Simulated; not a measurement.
**Molecular dynamics of KAlAs$_{2}$O$_{7}$**

input.yaml

```yaml
accuracy: low
crystal:
  lattice:
    - [6.192, 0.0, 0.0]
    - [-1.401949, 6.138953, 0.0]
    - [-2.031909, -1.419692, 7.717711]
  atoms:
    - { symbol: K, position: [0.0, 0.0, 0.0] }
    - { symbol: K, position: [0.0, 0.0, 0.5] }
    - { symbol: Al, position: [0.3752, 0.6911, 0.2262] }
    - { symbol: Al, position: [0.6248, 0.3089, 0.7738] }
    - { symbol: As, position: [0.48649, 0.24567, 0.33563] }
    - { symbol: As, position: [0.51351, 0.75433, 0.66437] }
    - { symbol: As, position: [0.8265, 0.53194, 0.18966] }
    - { symbol: As, position: [0.1735, 0.46806, 0.81034] }
    - { symbol: O, position: [0.4218, 0.9941, 0.221] }
    - { symbol: O, position: [0.5782, 0.0059, 0.779] }
    - { symbol: O, position: [0.4569, 0.2484, 0.5329] }
    - { symbol: O, position: [0.5431, 0.7516, 0.4671] }
    - { symbol: O, position: [0.3179, 0.3807, 0.22] }
    - { symbol: O, position: [0.6821, 0.6193, 0.78] }
    - { symbol: O, position: [0.7743, 0.3726, 0.3477] }
    - { symbol: O, position: [0.2257, 0.6274, 0.6523] }
    - { symbol: O, position: [0.7847, 0.3495, 0.0129] }
    - { symbol: O, position: [0.2153, 0.6505, 0.9871] }
    - { symbol: O, position: [0.6607, 0.7086, 0.1776] }
    - { symbol: O, position: [0.3393, 0.2914, 0.8224] }
    - { symbol: O, position: [0.0944, 0.6892, 0.2787] }
    - { symbol: O, position: [0.9056, 0.3108, 0.7213] }
basis:
  ecutwfc: 420.0
kpoints:
  mp_grid: { grid: [2, 2, 1] }
hamiltonian:
  xc: pbesol
scf:
  occupations: { method: fermi_dirac, width: 0.05 }
  lower_state_search: "off"
md:
  timestep: 1
  n_steps: 140
  ensemble: nvt_nose_hoover
  temperature: 700.0
  initial_velocities: maxwell_boltzmann
  seed: 345123
  nose_hoover: { tau: 200.0, chain_length: 3 }
```

Run as:

```bash
$ dft run input.yaml --threads 1 --pin off --max-ram 3072MiB --backend cpu --events-out ev --progress --plain --runs-dir out
```

It starts from an unrelaxed structure (largest force component 0.61 eV/Å).

Output, in part (step lines):

```
md step     0: t =     0.00 fs  T =   700.0 K  F+E_penalty+E_count = -31189.73252766 eV  E_kin = 1.900122 eV  conserved = -31187.83240567 eV  (10 SCF iters)
md step     1: t =     1.00 fs  T =   686.0 K  F+E_penalty+E_count = -31189.69441416 eV  E_kin = 1.862134 eV  conserved = -31187.83228045 eV  (8 SCF iters)
md step     2: t =     2.00 fs  T =   659.5 K  F+E_penalty+E_count = -31189.62224305 eV  E_kin = 1.790315 eV  conserved = -31187.83193007 eV  (8 SCF iters)
md step     3: t =     3.00 fs  T =   622.9 K  F+E_penalty+E_count = -31189.52207269 eV  E_kin = 1.690707 eV  conserved = -31187.83137562 eV  (8 SCF iters)
md step     4: t =     4.00 fs  T =   579.3 K  F+E_penalty+E_count = -31189.40309493 eV  E_kin = 1.572444 eV  conserved = -31187.83067687 eV  (8 SCF iters)
md step     5: t =     5.00 fs  T =   533.0 K  F+E_penalty+E_count = -31189.27665823 eV  E_kin = 1.446780 eV  conserved = -31187.82993124 eV  (4 SCF iters)
md step     6: t =     6.00 fs  T =   488.3 K  F+E_penalty+E_count = -31189.15472797 eV  E_kin = 1.325563 eV  conserved = -31187.82926042 eV  (3 SCF iters)
md step     7: t =     7.00 fs  T =   449.2 K  F+E_penalty+E_count = -31189.04800521 eV  E_kin = 1.219375 eV  conserved = -31187.82878271 eV  (3 SCF iters)
[... lines left out ...]
md step   140: t =   140.00 fs  T =   405.0 K  F+E_penalty+E_count = -31188.69720997 eV  E_kin = 1.099446 eV  conserved = -31187.82994911 eV  (8 SCF iters)
```

The steps, from the saved trajectory:

```json
{"time (fs)": "0.0", "T (K)": "700", "potential energy less start (eV)": "0.000", "conserved less start (meV/atom)": "0.00"}
{"time (fs)": "4.0", "T (K)": "579", "potential energy less start (eV)": "0.329", "conserved less start (meV/atom)": "0.08"}
{"time (fs)": "8.0", "T (K)": "418", "potential energy less start (eV)": "0.768", "conserved less start (meV/atom)": "0.17"}
{"time (fs)": "12.0", "T (K)": "379", "potential energy less start (eV)": "0.874", "conserved less start (meV/atom)": "0.11"}
{"time (fs)": "16.0", "T (K)": "366", "potential energy less start (eV)": "0.909", "conserved less start (meV/atom)": "0.07"}
{"time (fs)": "20.0", "T (K)": "300", "potential energy less start (eV)": "1.091", "conserved less start (meV/atom)": "0.12"}
{"time (fs)": "24.0", "T (K)": "252", "potential energy less start (eV)": "1.223", "conserved less start (meV/atom)": "0.16"}
{"time (fs)": "28.0", "T (K)": "296", "potential energy less start (eV)": "1.105", "conserved less start (meV/atom)": "0.14"}
{"time (fs)": "32.0", "T (K)": "394", "potential energy less start (eV)": "0.839", "conserved less start (meV/atom)": "0.08"}
{"time (fs)": "36.0", "T (K)": "438", "potential energy less start (eV)": "0.724", "conserved less start (meV/atom)": "0.05"}
{"time (fs)": "40.0", "T (K)": "373", "potential energy less start (eV)": "0.906", "conserved less start (meV/atom)": "0.09"}
{"time (fs)": "44.0", "T (K)": "274", "potential energy less start (eV)": "1.177", "conserved less start (meV/atom)": "0.15"}
{"time (fs)": "48.0", "T (K)": "258", "potential energy less start (eV)": "1.225", "conserved less start (meV/atom)": "0.15"}
{"time (fs)": "52.0", "T (K)": "319", "potential energy less start (eV)": "1.060", "conserved less start (meV/atom)": "0.10"}
{"time (fs)": "56.0", "T (K)": "374", "potential energy less start (eV)": "0.918", "conserved less start (meV/atom)": "0.08"}
{"time (fs)": "60.0", "T (K)": "373", "potential energy less start (eV)": "0.926", "conserved less start (meV/atom)": "0.09"}
{"time (fs)": "64.0", "T (K)": "330", "potential energy less start (eV)": "1.048", "conserved less start (meV/atom)": "0.12"}
{"time (fs)": "68.0", "T (K)": "311", "potential energy less start (eV)": "1.105", "conserved less start (meV/atom)": "0.15"}
{"time (fs)": "72.0", "T (K)": "367", "potential energy less start (eV)": "0.960", "conserved less start (meV/atom)": "0.12"}
{"time (fs)": "76.0", "T (K)": "434", "potential energy less start (eV)": "0.783", "conserved less start (meV/atom)": "0.05"}
{"time (fs)": "80.0", "T (K)": "402", "potential energy less start (eV)": "0.881", "conserved less start (meV/atom)": "0.06"}
{"time (fs)": "84.0", "T (K)": "294", "potential energy less start (eV)": "1.182", "conserved less start (meV/atom)": "0.16"}
{"time (fs)": "88.0", "T (K)": "277", "potential energy less start (eV)": "1.237", "conserved less start (meV/atom)": "0.16"}
{"time (fs)": "92.0", "T (K)": "358", "potential energy less start (eV)": "1.021", "conserved less start (meV/atom)": "0.07"}
{"time (fs)": "96.0", "T (K)": "389", "potential energy less start (eV)": "0.947", "conserved less start (meV/atom)": "0.06"}
{"time (fs)": "100.0", "T (K)": "325", "potential energy less start (eV)": "1.131", "conserved less start (meV/atom)": "0.10"}
{"time (fs)": "104.0", "T (K)": "244", "potential energy less start (eV)": "1.359", "conserved less start (meV/atom)": "0.16"}
{"time (fs)": "108.0", "T (K)": "254", "potential energy less start (eV)": "1.341", "conserved less start (meV/atom)": "0.17"}
{"time (fs)": "112.0", "T (K)": "374", "potential energy less start (eV)": "1.022", "conserved less start (meV/atom)": "0.11"}
{"time (fs)": "116.0", "T (K)": "491", "potential energy less start (eV)": "0.717", "conserved less start (meV/atom)": "0.05"}
{"time (fs)": "120.0", "T (K)": "485", "potential energy less start (eV)": "0.749", "conserved less start (meV/atom)": "0.07"}
{"time (fs)": "124.0", "T (K)": "400", "potential energy less start (eV)": "0.996", "conserved less start (meV/atom)": "0.15"}
{"time (fs)": "128.0", "T (K)": "378", "potential energy less start (eV)": "1.068", "conserved less start (meV/atom)": "0.16"}
{"time (fs)": "132.0", "T (K)": "433", "potential energy less start (eV)": "0.931", "conserved less start (meV/atom)": "0.10"}
{"time (fs)": "136.0", "T (K)": "458", "potential energy less start (eV)": "0.876", "conserved less start (meV/atom)": "0.08"}
{"time (fs)": "140.0", "T (K)": "405", "potential energy less start (eV)": "1.035", "conserved less start (meV/atom)": "0.11"}
```

The run went to its last step. The conserved energy stayed within 0.18 meV per atom of its start (net change 0.11 meV per atom), so the integration is sound. The mean temperature of the second half is 46 % below the set value. A run of 0.14 ps of so small a system gives no equilibrium averages. Limits of this set-up: coarse k mesh, low accuracy level.

Mean squared displacements from the first frame to the last, about the centre of mass: K 0.01 Å², Al 0.01 Å², As 0.01 Å², O 0.03 Å².

Last frame:

```xyz
22
Lattice="6.1920 0.0000 0.0000 -1.4019 6.1390 0.0000 -2.0319 -1.4197 7.7177" Properties=species:S:1:pos:R:3
K -0.002 0.030 -0.111
K -0.978 -0.717 3.905
Al 0.961 3.901 1.770
Al 1.790 0.893 6.027
As 1.997 0.906 2.554
As 0.736 3.717 5.187
As 4.037 3.016 1.481
As -1.280 1.709 6.208
O 0.755 5.778 1.520
O 1.995 -0.998 5.999
O 1.413 0.568 4.118
O 1.488 3.947 3.723
O 1.085 2.117 1.662
O 1.719 2.745 6.162
O 3.736 1.700 2.673
O -0.958 3.139 5.142
O 4.273 2.141 0.135
O -1.573 2.456 7.683
O 2.756 4.145 1.474
O -0.006 0.641 6.072
O -0.874 3.867 2.154
O 3.546 1.032 5.556
```

Time of the run: 5.5 min on 1 thread of Intel(R) Xeon(R) 6975P-C (Granite Rapids) (shared host), peak memory 0.72 GiB.
